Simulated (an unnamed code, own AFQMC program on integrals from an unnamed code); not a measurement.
# RuGe (quintet): AFQMC on the coupled-cluster ladder, def2-SVP

Aim: compute RuGe (quintet) with auxiliary-field quantum Monte Carlo on the same integrals as coupled cluster, and set the energies side by side.

Computed with the unnamed code, Gaussian basis, and an in-house AFQMC program on its integrals; all values are calculated. Level: def2-SVP, frozen cores.

The runs, in order: PBE (unrestricted); r2SCAN (unrestricted); PBE0 (unrestricted); B3LYP (unrestricted); CCSD(T) on UHF; wB97M-V (unrestricted); CCSDT(Q) on UHF; B2PLYP (unrestricted); CCSD(T) on UHF; Phaseless AFQMC, single-determinant trial on UHF; CCSD(T) on ROHF; CCSDT(Q) on ROHF; Phaseless AFQMC, single-determinant trial on ROHF.

5 further runs of the same task are left out: 5 that didn't finish.

## Step 1: What is computed

The geometry is a PBE0/def2-TZVP stationary point (not a proven minimum). No spin-orbit coupling is included. Elements past krypton take def2 core potentials. The filled d shell of Ge may be among the frozen orbitals whatever the setting's name suggests; the logs give the count.

2 atoms, charge 0, spin multiplicity 5.

Atoms are counted from 1 here; the program's logs count them from 0.

Bond lengths: Ru1–Ge2 2.274 Å.

## Step 2: PBE (unrestricted)

Contents of in.yaml:

```yaml
crystal:
  periodic: [false, false, false]
  atoms:
    - {symbol: Ru, position_ang: [0.000000, 0.000000, 0.000000]}
    - {symbol: Ge, position_ang: [0.000000, 0.000000, 2.274400]}
basis:
  gaussian: {orbitals: def2-SVP}
magnetization: {spin_polarized: true, initial_magnetization: 4}
hamiltonian: {xc: {name: PBE}}
output: {orbitals: {seedname: orbitals}}
```

Command:

```bash
$ dft run in.yaml --threads 1 --pin off --events-out ev --progress --plain --max-ram 5632MiB --backend cpu
```

Log:

```text
Functional definition: PBE
  name "PBE"
  cite "Perdew, Burke & Ernzerhof, Phys. Rev. Lett. 77, 3865 (1996) doi:10.1103/PhysRevLett.77.3865"
  parent pbe
  parameter kappa = 0.804
  parameter beta = 0.06672455060314922
  exchange = pbe_x(kappa = kappa, mu = beta*pi^2/3)
  correlation = pbe_c(beta = beta)
650 factors; their error is unknown
mean field evaluation 1: about -59075.9695 eV, gradient 3.4e1 eV
mean field evaluation 2: about -58862.9092 eV, gradient 1.4e2 eV
mean field evaluation 4: about -59072.2239 eV, gradient 4.3e1 eV
mean field evaluation 8: about -59082.5571 eV, gradient 9.5e-2 eV
mean field evaluation 16: about -59082.5572 eV, gradient 3.8e-6 eV
mean field evaluation 32: about -59082.0303 eV, gradient 4.0e-1 eV
mean field evaluation 64: about -59082.0171 eV, gradient 2.0e-1 eV
mean field evaluation 96: about -59082.2377 eV, gradient 4.6e0 eV
mean field evaluation 128: about -59081.3976 eV, gradient 2.5e0 eV
mean field evaluation 160: about -59081.6092 eV, gradient 9.8e-2 eV
mean field -59082.55719220 eV, -2171.2439292178 hartree, gradient 3.8e-6 eV, S^2 6.032418; 9 other end points of the search recorded, 0 dependent functions left out
reference -59082.55722522 eV, -2171.2439304310 hartree; 26, 22 occupied and 37, 41 virtual orbitals, 650 factors
Total energy: -59082.55722522 eV, -2171.2439304310 hartree
```

It took 17 s on 1 thread of AMD EPYC 7R13 (Zen 3), shared host; peak memory 0.72 GiB.

From the report: ⟨S²⟩ of the determinant 6.032 (pure quintet: 6.00).

## Step 3: r2SCAN (unrestricted)

in.yaml, as its differences from that of step 2:

```diff
@@ -8,3 +8,2 @@
 magnetization: {spin_polarized: true, initial_magnetization: 4}
-hamiltonian: {xc: {name: PBE}}
-output: {orbitals: {seedname: orbitals}}
+hamiltonian: {xc: {name: r2SCAN}}
```

Same command.

Log, cut to the lines that bear on the results:

```text
Functional definition: r2SCAN
  name "r2SCAN"
  cite "Furness, Kaplan, Ning, Perdew & Sun, J. Phys. Chem. Lett. 11, 8208 (2020) doi:10.1021/acs.jpclett.0c02405"
  cite "Furness, Kaplan, Ning, Perdew & Sun, J. Phys. Chem. Lett. 11, 9248 (2020) doi:10.1021/acs.jpclett.0c03077"
  parent r2scan
[...]
650 factors; their error is unknown
[...]
mean field -59091.30847136 eV, -2171.5655327952 hartree, gradient 5.5e-6 eV, S^2 6.093299; 11 other end points of the search recorded, 0 dependent functions left out
reference -59091.30848823 eV, -2171.5655334149 hartree; 26, 22 occupied and 37, 41 virtual orbitals, 650 factors
Total energy: -59091.30848823 eV, -2171.5655334149 hartree
```

Run time: 37 s. Hardware: 1 thread of AMD EPYC 7R13 (Zen 3), shared host; peak memory 0.72 GiB.

From the report: ⟨S²⟩ of the determinant 6.093 (pure quintet: 6.00).

## Step 4: PBE0 (unrestricted)

in.yaml, as its differences from that of step 3:

```diff
@@ -8,2 +8,3 @@
 magnetization: {spin_polarized: true, initial_magnetization: 4}
-hamiltonian: {xc: {name: r2SCAN}}
+hamiltonian: {xc: {name: PBE0}}
+output: {orbitals: {seedname: orbitals}}
```

Same command.

Log, cut to the lines that bear on the results:

```text
Functional definition: PBE0
  name "PBE0"
  cite "Adamo & Barone, J. Chem. Phys. 110, 6158 (1999) doi:10.1063/1.478522"
  cite "Perdew, Burke & Ernzerhof, Phys. Rev. Lett. 77, 3865 (1996) doi:10.1103/PhysRevLett.77.3865"
  parent pbe
[...]
648 factors; integrals over basis functions are off by at most 6.3e-4 eV
[...]
mean field -59082.77258360 eV, -2171.2518447058 hartree, gradient 3.9e-6 eV, S^2 6.048769; 5 other end points of the search recorded, 0 dependent functions left out
reference -59082.77260863 eV, -2171.2518456255 hartree; 26, 22 occupied and 37, 41 virtual orbitals, 648 factors
Total energy: -59082.77260863 eV, -2171.2518456255 hartree
```

Run time: 7.5 s. Hardware: 1 thread of AMD EPYC 7R13 (Zen 3), shared host; peak memory 0.72 GiB.

From the report: ⟨S²⟩ of the determinant 6.049 (pure quintet: 6.00).

## Step 5: B3LYP (unrestricted)

in.yaml, as its differences from that of step 4:

```diff
@@ -8,3 +8,2 @@
 magnetization: {spin_polarized: true, initial_magnetization: 4}
-hamiltonian: {xc: {name: PBE0}}
-output: {orbitals: {seedname: orbitals}}
+hamiltonian: {xc: {name: B3LYP}}
```

Same command.

Log, cut to the lines that bear on the results:

```text
Functional definition: B3LYP
  name "B3LYP"
  cite "Stephens, Devlin, Chabalowski & Frisch, J. Phys. Chem. 98, 11623 (1994) doi:10.1021/j100096a001"
  cite "Becke, Phys. Rev. A 38, 3098 (1988) doi:10.1103/PhysRevA.38.3098"
  cite "Lee, Yang & Parr, Phys. Rev. B 37, 785 (1988) doi:10.1103/PhysRevB.37.785"
  cite "Vosko, Wilk & Nusair, Can. J. Phys. 58, 1200 (1980) doi:10.1139/p80-159"
[...]
648 factors; integrals over basis functions are off by at most 6.3e-4 eV
[...]
mean field -59092.34001618 eV, -2171.6034413679 hartree, gradient 2.9e-6 eV, S^2 6.039947; 6 other end points of the search recorded, 0 dependent functions left out
reference -59092.34019421 eV, -2171.6034479103 hartree; 26, 22 occupied and 37, 41 virtual orbitals, 648 factors
Total energy: -59092.34019421 eV, -2171.6034479103 hartree
```

Wall time 9.5 s (1 thread of AMD EPYC 7R13 (Zen 3), shared host); peak memory 0.72 GiB.

From the report: ⟨S²⟩ of the determinant 6.040 (pure quintet: 6.00).

## Step 6: CCSD(T) on UHF

in.yaml, as its differences from that of step 5:

```diff
@@ -8,2 +8,2 @@
 magnetization: {spin_polarized: true, initial_magnetization: 4}
-hamiltonian: {xc: {name: B3LYP}}
+correlation: {method: ccsd_t, electrons: outside_noble_gas, hamiltonian_folder: ham}
```

Command:

```bash
$ dft run in.yaml --threads 1 --pin off --events-out ev --progress --plain --max-ram 16896MiB --backend cuda --devices 0, --max-vram 18GiB
```

Log, cut to the lines that bear on the results:

```text
Functional definition: HF
  name "HF"
  cite "Fock, Z. Phys. 61, 126 (1930) doi:10.1007/BF01340294"
  parent pbe
[...]
648 factors; integrals over basis functions are off by at most 6.3e-4 eV
[...]
mean field -59025.79665418 eV, -2169.1580179191 hartree, gradient 4.4e-6 eV, S^2 6.597842; 42 other end points of the search recorded, 0 dependent functions left out
determinant -59025.79665418 eV, -2169.1580179191 hartree, with singles and doubles -59032.23588923 eV, -2169.3946554426 hartree
determinant -59025.79116583 eV, -2169.1578162260 hartree, with singles and doubles -59032.24843116 eV, -2169.3951163499 hartree
determinant -59025.73922523 eV, -2169.1559074443 hartree, with singles and doubles -59032.35250334 eV, -2169.3989409319 hartree
determinant -59025.40962924 eV, -2169.1437950149 hartree, with singles and doubles -59031.51414638 eV, -2169.3681318820 hartree
[...]
determinant -59025.79116583 eV, -2169.1578162260 hartree, with singles and doubles -59032.36223873 eV, -2169.3992987011 hartree
determinant -59025.73922523 eV, -2169.1559074443 hartree, with singles and doubles -59032.41640541 eV, -2169.4012892898 hartree
determinant -59025.34390261 eV, -2169.1413796060 hartree, with singles and doubles -59032.34447198 eV, -2169.3986457852 hartree
18 core orbitals not correlated: weight in the atoms' cores, before any rotation towards them, 0.999 or more for the frozen orbitals, at most 0.001 for the correlated occupied ones
reference -59025.73922523 eV, -2169.1559074443 hartree; 8, 4 occupied and 37, 41 virtual orbitals, 648 factors
second order -5.89006826 eV of doubles, -0.00000000 eV of singles
cycle   1  -6.67718140 eV  change   -1.2e-6 eV  update   2.6e-5
cycle   2  -6.67718426 eV  change   -2.9e-6 eV  update   6.8e-6
perturbative correction -0.39995329 eV, -0.0146980124 hartree
Total energy: -59032.81636278 eV, -2169.4159874522 hartree
```

It took 98 s on 1 × NVIDIA H100 80GB HBM3 with 1 thread of AMD EPYC 7R13 (Zen 3), shared host; peak host memory 0.84 GiB.

From the report: ⟨S²⟩ of the determinant 6.367 (pure quintet: 6.00); correlation -7.0771 eV; T1 0.084; largest double amplitude 0.06.

This run also writes the integrals to the folder ham.

## Step 7: wB97M-V (unrestricted)

in.yaml, as its differences from that of step 6:

```diff
@@ -8,2 +8,3 @@
 magnetization: {spin_polarized: true, initial_magnetization: 4}
-correlation: {method: ccsd_t, electrons: outside_noble_gas, hamiltonian_folder: ham}
+hamiltonian: {xc: {name: wB97M-V}}
+output: {orbitals: {seedname: orbitals}}
```

Command:

```bash
$ dft run in.yaml --threads 1 --pin off --events-out ev --progress --plain --max-ram 5632MiB --backend cpu
```

Log, cut to the lines that bear on the results:

```text
Functional definition: wB97M-V
  name "wB97M-V"
  cite "Mardirossian & Head-Gordon, J. Chem. Phys. 144, 214110 (2016) doi:10.1063/1.4952647"
  cite "Becke, J. Chem. Phys. 107, 8554 (1997) doi:10.1063/1.475007"
  cite "Vydrov & Van Voorhis, J. Chem. Phys. 133, 244103 (2010) doi:10.1063/1.3521275"
  # Of w^i u^j: cxij and so on, Table III.
[...]
  gx(w, u) = 1 - cx + cx01*u + cx10*w
  gss(w, u) = css00 + css04*u^4 + css10*w + css20*w^2 + css43*w^4*u^3
  gos(w, u) = cos00 + cos10*w + (cos20 + cos21*u)*w^2 + (cos60 + cos61*u)*w^6
[...]
      + integral(e_c_pw_mod_opposite_spin*gos(b97_w_opposite, b97_u_opposite)) + vv10(b, c)
648 factors; integrals over basis functions are off by at most 6.3e-4 eV
161 factors; integrals over basis functions are off by at most 1.5e-5 eV
[...]
mean field -59084.32327851 eV, -2171.3088316924 hartree, gradient 7.9e-6 eV, S^2 6.029615; 3 other end points of the search recorded, 0 dependent functions left out
reference -59084.32331184 eV, -2171.3088329173 hartree; 26, 22 occupied and 37, 41 virtual orbitals, 648 factors
Total energy: -59084.32331184 eV, -2171.3088329173 hartree
```

It took 51 s on 1 thread of AMD EPYC 7R13 (Zen 3), shared host; peak memory 0.72 GiB.

From the report: ⟨S²⟩ of the determinant 6.030 (pure quintet: 6.00).

## Step 8: CCSDT(Q) on UHF

in.yaml, as its differences from that of step 7:

```diff
@@ -8,3 +8,2 @@
 magnetization: {spin_polarized: true, initial_magnetization: 4}
-hamiltonian: {xc: {name: wB97M-V}}
-output: {orbitals: {seedname: orbitals}}
+correlation: {method: ccsdt_q, electrons: outside_noble_gas}
```

Command:

```bash
$ dft run in.yaml --threads 1 --pin off --events-out ev --progress --plain --max-ram 16896MiB --backend cuda --devices 0, --max-vram 18GiB
```

Log, cut to the lines that bear on the results:

```text
Functional definition: HF
  name "HF"
  cite "Fock, Z. Phys. 61, 126 (1930) doi:10.1007/BF01340294"
  parent pbe
[...]
1048 factors; integrals over basis functions are off by at most 1.2e-7 eV
[...]
mean field -59025.79679509 eV, -2169.1580230977 hartree, gradient 1.2e-8 eV, S^2 6.597848; 48 other end points of the search recorded, 0 dependent functions left out
determinant -59025.79679509 eV, -2169.1580230977 hartree, with singles and doubles -59032.23600609 eV, -2169.3946597371 hartree
determinant -59025.79130660 eV, -2169.1578213992 hartree, with singles and doubles -59032.24855871 eV, -2169.3951210374 hartree
determinant -59025.73936422 eV, -2169.1559125521 hartree, with singles and doubles -59032.35261972 eV, -2169.3989452091 hartree
determinant -59025.40976951 eV, -2169.1438001697 hartree, with singles and doubles -59031.51426640 eV, -2169.3681362926 hartree
[...]
determinant -59025.79130660 eV, -2169.1578213992 hartree, with singles and doubles -59032.36236108 eV, -2169.3993031974 hartree
determinant -59025.73936422 eV, -2169.1559125521 hartree, with singles and doubles -59032.41652193 eV, -2169.4012935719 hartree
determinant -59025.34404075 eV, -2169.1413846826 hartree, with singles and doubles -59032.34458842 eV, -2169.3986500640 hartree
18 core orbitals not correlated: weight in the atoms' cores, before any rotation towards them, 0.999 or more for the frozen orbitals, at most 0.001 for the correlated occupied ones
reference -59025.73936422 eV, -2169.1559125521 hartree; 8, 4 occupied and 37, 41 virtual orbitals, 1048 factors
second order -5.89004825 eV of doubles, -0.00000000 eV of singles
cycle   1  -5.98754805 eV  change   -9.7e-2 eV  update   1.5e-1
[...]
cycle  38  -7.15390124 eV  change   -5.2e-7 eV  update   3.9e-7
perturbative correction -0.07310102 eV, -0.0026864129 hartree
Total energy: -59032.96636648 eV, -2169.4214999865 hartree
```

It took 27 s on 1 × NVIDIA H100 80GB HBM3 with 1 thread of AMD EPYC 7R13 (Zen 3), shared host; peak host memory 0.88 GiB.

From the report: ⟨S²⟩ of the determinant 6.367 (pure quintet: 6.00); correlation -7.2270 eV; T1 0.097; largest double amplitude 0.11.

## Step 9: B2PLYP (unrestricted)

in.yaml, as its differences from that of step 8:

```diff
@@ -8,2 +8,3 @@
 magnetization: {spin_polarized: true, initial_magnetization: 4}
-correlation: {method: ccsdt_q, electrons: outside_noble_gas}
+hamiltonian: {xc: {name: B2PLYP}}
+correlation: {electrons: outside_noble_gas}
```

Command:

```bash
$ dft run in.yaml --threads 1 --pin off --events-out ev --progress --plain --max-ram 5632MiB --backend cpu
```

Log, cut to the lines that bear on the results:

```text
Functional definition: B2PLYP
  name "B2PLYP"
  cite "Grimme, J. Chem. Phys. 124, 034108 (2006) doi:10.1063/1.2148954"
  cite "Becke, Phys. Rev. A 38, 3098 (1988) doi:10.1103/PhysRevA.38.3098"
  cite "Lee, Yang & Parr, Phys. Rev. B 37, 785 (1988) doi:10.1103/PhysRevB.37.785"
[...]
648 factors; integrals over basis functions are off by at most 6.3e-4 eV
[...]
mean field -59070.83764942 eV, -2170.8132439645 hartree, gradient 2.1e-8 eV, S^2 6.102735; 9 other end points of the search recorded, 0 dependent functions left out
18 core orbitals not correlated: weight in the atoms' cores, before any rotation towards them, 1.000 or more for the frozen orbitals, at most 0.000 for the correlated occupied ones
reference -59070.83776197 eV, -2170.8132481005 hartree; 8, 4 occupied and 37, 41 virtual orbitals, 648 factors
second order -8.49405602 eV of doubles, -0.00000000 eV of singles
Total energy: -59073.13115709 eV, -2170.8975288168 hartree
```

Wall time 28 s (1 thread of AMD EPYC 7R13 (Zen 3), shared host); peak memory 0.72 GiB.

From the report: ⟨S²⟩ of the determinant 6.103 (pure quintet: 6.00).

## Step 10: CCSD(T) on UHF

Contents of in.yaml:

```yaml
crystal:
  periodic: [false, false, false]
  atoms:
    - {symbol: Ru, position_ang: [0.000000, 0.000000, 0.000000]}
    - {symbol: Ge, position_ang: [0.000000, 0.000000, 2.274400]}
basis:
  gaussian: {orbitals: def2-TZVPP}
magnetization: {spin_polarized: true, initial_magnetization: 4}
correlation: {method: ccsd_t, electrons: outside_noble_gas}
```

Command:

```bash
$ dft run in.yaml --threads 1 --pin off --events-out ev --progress --plain --max-ram 16896MiB --backend cuda --devices 0, --max-vram 18GiB
```

Log, cut to the lines that bear on the results:

```text
Functional definition: HF
  name "HF"
  cite "Fock, Z. Phys. 61, 126 (1930) doi:10.1007/BF01340294"
  parent pbe
[...]
721 factors; integrals over basis functions are off by at most 1.2e-3 eV
[...]
mean field -59033.71945384 eV, -2169.4491754363 hartree, gradient 9.5e-9 eV, S^2 6.644356; 47 other end points of the search recorded, 0 dependent functions left out
determinant -59033.71945384 eV, -2169.4491754363 hartree, with singles and doubles -59042.18062896 eV, -2169.7601178867 hartree
determinant -59033.71445718 eV, -2169.4489918124 hartree, with singles and doubles -59042.19182333 eV, -2169.7605292722 hartree
determinant -59033.65303492 eV, -2169.4467345860 hartree, with singles and doubles -59042.30600001 eV, -2169.7647251878 hartree
determinant -59033.34494079 eV, -2169.4354123357 hartree, with singles and doubles -59041.49603552 eV, -2169.7349595421 hartree
[...]
determinant -59033.71945384 eV, -2169.4491754363 hartree, with singles and doubles -59042.20890471 eV, -2169.7611570016 hartree
determinant -59033.71445718 eV, -2169.4489918124 hartree, with singles and doubles -59042.21605597 eV, -2169.7614198055 hartree
determinant -59033.65303492 eV, -2169.4467345860 hartree, with singles and doubles -59042.28411178 eV, -2169.7639208102 hartree
determinant -59033.28014388 eV, -2169.4330310933 hartree, with singles and doubles -59042.18695670 eV, -2169.7603504270 hartree
18 core orbitals not correlated: weight in the atoms' cores, before any rotation towards them, 0.999 or more for the frozen orbitals, at most 0.001 for the correlated occupied ones
reference -59033.65303492 eV, -2169.4467345860 hartree; 8, 4 occupied and 78, 82 virtual orbitals, 721 factors
second order -8.09540820 eV of doubles, -0.00000000 eV of singles
cycle   1  -8.63107788 eV  change   -1.0e-6 eV  update   4.6e-6
perturbative correction -0.57947424 eV, -0.0212952855 hartree
Total energy: -59042.86358704 eV, -2169.7852161333 hartree
```

It took 78 s on 1 × NVIDIA H100 80GB HBM3 with 1 thread of AMD EPYC 7R13 (Zen 3), shared host; peak host memory 0.89 GiB.

From the report: ⟨S²⟩ of the determinant 6.442 (pure quintet: 6.00); correlation -9.2106 eV; T1 0.085; largest double amplitude 0.05.

## Step 11: Phaseless AFQMC, single-determinant trial on UHF

It reads the integrals that the CCSD(T) run on this determinant wrote.

Command:

```bash
$ afqmc ham --method phaseless --trial hf --walkers 4000 --populations 20 --least-time 40 --time-step 0.005 --steps-per-block 20 --equilibration-blocks 160 --max-blocks 4000 --target-error 0.0010500000000000002 --factor-cut 1e-05 --start spin_pure --seed 9144 --taylor-order 6
```

Log:

```text
orbitals 45  electrons 8 4  factors 391 of 648
reference energy -2169.15590744 Eh
CCSD correlation -0.24538232 Eh in 23 cycles, weight of the determinant in the CISD state 0.7111
energy of the start -2169.162356 Eh
 block  time / (1/Eh)  mean weight  energy / Eh
     1     0.100  1.0013  -2169.214525
     2     0.200  1.0016  -2169.252094
     3     0.300  1.0018  -2169.279470
     4     0.400  1.0011  -2169.300208
     5     0.500  1.0009  -2169.315608
     6     0.600  1.0012  -2169.329679
     7     0.700  1.0007  -2169.337636
     8     0.800  1.0006  -2169.344694
     9     0.900  1.0005  -2169.352507
    10     1.000  1.0005  -2169.359018
    13     1.300  1.0000  -2169.373940
    19     1.900  1.0000  -2169.391863
    25     2.500  0.9998  -2169.397202
    31     3.100  1.0001  -2169.402863
    37     3.700  1.0000  -2169.408850
    43     4.300  1.0000  -2169.406262
    49     4.900  1.0001  -2169.413156
    55     5.500  1.0005  -2169.411418
    61     6.100  0.9998  -2169.411136
    67     6.700  0.9995  -2169.408303
    73     7.300  0.9999  -2169.413144
    79     7.900  0.9998  -2169.414137
    85     8.500  1.0000  -2169.408121
    91     9.100  1.0001  -2169.416208
    97     9.700  1.0001  -2169.411008
   103    10.300  0.9998  -2169.407962
   109    10.900  1.0001  -2169.408931
   115    11.500  0.9999  -2169.415297
   121    12.100  0.9999  -2169.415720
   127    12.700  0.9996  -2169.416492
   133    13.300  0.9999  -2169.404158
   139    13.900  1.0002  -2169.416579
   145    14.500  0.9999  -2169.411797
   151    15.100  0.9999  -2169.407844
   157    15.700  0.9999  -2169.409833
   163    16.300  1.0005  -2169.411886
   169    16.900  1.0002  -2169.411672
   175    17.500  0.9996  -2169.415957
   181    18.100  1.0002  -2169.409268
   187    18.700  1.0003  -2169.410589
   193    19.300  1.0000  -2169.407773
   199    19.900  1.0002  -2169.407189
   205    20.500  0.9999  -2169.410575
   211    21.100  1.0002  -2169.408355
   217    21.700  0.9991  -2169.410105
   223    22.300  0.9998  -2169.409582
   229    22.900  0.9995  -2169.406865
   235    23.500  1.0000  -2169.408450
   241    24.100  1.0000  -2169.405079
   247    24.700  1.0002  -2169.411155
   253    25.300  0.9999  -2169.415268
   259    25.900  1.0002  -2169.412341
error from the spread of 20 populations
energy -2169.409927 +/- 0.000967 Eh
```

Hardware: 1 × NVIDIA H100 80GB HBM3 with 2 threads of AMD EPYC 7R13 (Zen 3), shared host.

Energy -59032.6515 ± 0.0263 eV. Caveats: constraint bias not in the error.

(Continued in part 2 of 2.)
